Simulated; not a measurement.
# HfNb3F: a trial structure relaxed

Aim: relax a trial structure of HfNb3F and see where it ends.

Computed with an electronic-structure code (DFT PBE, scalar-relativistic, plane waves, PAW, unless a step's input says otherwise).

1 further run of the same task is left out (set aside as unsound or not needed).

## (1) The system as given

It takes space group Pm-3m (No. 221, cubic). Conventional cell: a = 4.012 Å, b = 4.012 Å, c = 4.012 Å, α = 90.00°, β = 90.00°, γ = 90.00°. Hf (site symmetry m-3m) is surrounded by 6 Nb at 2.01 Å. Nb (site symmetry 4/mmm) is surrounded by 2 Hf at 2.01 Å and 8 Nb at 2.84 Å and 4 F at 2.84 Å. F (site symmetry m-3m) is surrounded by 12 Nb at 2.84 Å.

As a file:

```cif
data_structure
_symmetry_space_group_name_H-M 'Pm-3m'
_symmetry_Int_Tables_number 221
_cell_length_a 4.0118
_cell_length_b 4.0118
_cell_length_c 4.0118
_cell_angle_alpha 90.000
_cell_angle_beta 90.000
_cell_angle_gamma 90.000
_cell_volume 64.57
loop_
_atom_site_label
_atom_site_type_symbol
_atom_site_symmetry_multiplicity
_atom_site_Wyckoff_symbol
_atom_site_fract_x
_atom_site_fract_y
_atom_site_fract_z
_atom_site_occupancy
Hf1 Hf 1 a 0.00000 0.00000 0.00000 1
Nb1 Nb 3 d 0.00000 0.50000 0.00000 1
F1 F 1 b 0.50000 0.50000 0.50000 1
```

Recipe of the guess: species swapped into a database cell of KMgF3 (Pm-3m, No. 221), with F on the K sites, Hf on the Mg sites and Nb on the F sites. Its size is a rough estimate.

## (2) A first look at the guess

input.yaml reads:

```yaml
crystal:
  lattice:
    - [4.01181114, 0.0, 0.0]
    - [0.0, 4.01181114, 0.0]
    - [0.0, 0.0, 4.01181114]
  atoms:
    - { symbol: Hf, position: [0.0, 0.0, 0.0] }
    - { symbol: Nb, position: [0.0, 0.5, 0.0] }
    - { symbol: Nb, position: [0.0, 0.0, 0.5] }
    - { symbol: Nb, position: [0.5, 0.0, 0.0] }
    - { symbol: F, position: [0.5, 0.5, 0.5] }
basis:
  ecutwfc: 420
kpoints:
  mp_grid: { grid: [4, 4, 4] }
hamiltonian:
  xc: pbe
scf:
  occupations: { method: gaussian, width: 0.1 }
  lower_state_search: "off"
output:
  forces: true
  stress: true
  eigenvalues: true
```

Launch:

```console
dft run input.yaml --threads 1 --pin off --max-ram 2560MiB --backend cpu --events-out ev --progress --plain --runs-dir out
```

What it wrote (excerpt; [...] marks lines left out):

```text
Warning: RAYON_NUM_THREADS=1 ignored (pool sized by the plan → 1); use --threads N
[...]
Pseudopotentials: kind: paw
Pseudopotential: Hf, paw, valence charge 26, recommended cutoff 420 eV (normal), Hf.paw
Pseudopotential: Nb, paw, valence charge 13, recommended cutoff 420 eV (normal), Nb.paw
Pseudopotential: F, paw, valence charge 7, recommended cutoff 420 eV (normal), F.paw
Functional definition: PBE
[...]
Crystal: 5 atoms, lattice volume = 64.569 Å³
Basis set: ecut = 420 eV, 1237 PW (Γ), exchange–correlation on 54×54×54 points (8 copies of the dense FFT grid, shifted against one another)
Bands: 44, of which v1, the nominal top of the filled ones, is band 36 counted from 1 (35 counted from 0)
Symmetry: 48 space group operations
[...]
SCF converged after 8 iterations
Free energy (F): -30157.364943 eV
[...]
E sigma→0 (E₀):  -30157.354941 eV
Entropy (-TS):   -0.020003 eV (-4.001 meV/atom)
Fermi energy:    23.325488 eV
[...]
--- Forces (eV/Å), atoms counted from 1 ---
  atom   1  Hf    -0.00000000     0.00000000    -0.00000000
  atom   2  Nb     0.00000000     0.00000000    -0.00000000
  atom   3  Nb     0.00000000     0.00000000     0.00000000
  atom   4  Nb    -0.00000000    -0.00000000    -0.00000000
  atom   5  F      0.00000000    -0.00000000    -0.00000000
[...]
--- Stress (GPa, compression-positive) ---
      168.533936       0.000000       0.000000
        0.000000     168.533936       0.000000
        0.000000       0.000000     168.533936
  P = ⅓ Tr σ = 168.5339 GPa (1685.339 kbar)
--- Band table (eV; the first three rows and the last of 10) ---
[...]
```

Wall time 2.3 s (1 thread of Intel Xeon Platinum 8259CL at 2.50GHz (Skylake/Cascade Lake), shared host); peak memory 0.41 GiB.

Read-out: pressure 168.5 GPa, largest force 0.00 eV/Å, gap on this mesh none (metal). A cheap, loose relaxation comes first.

(Continued in part 2 of 3.)
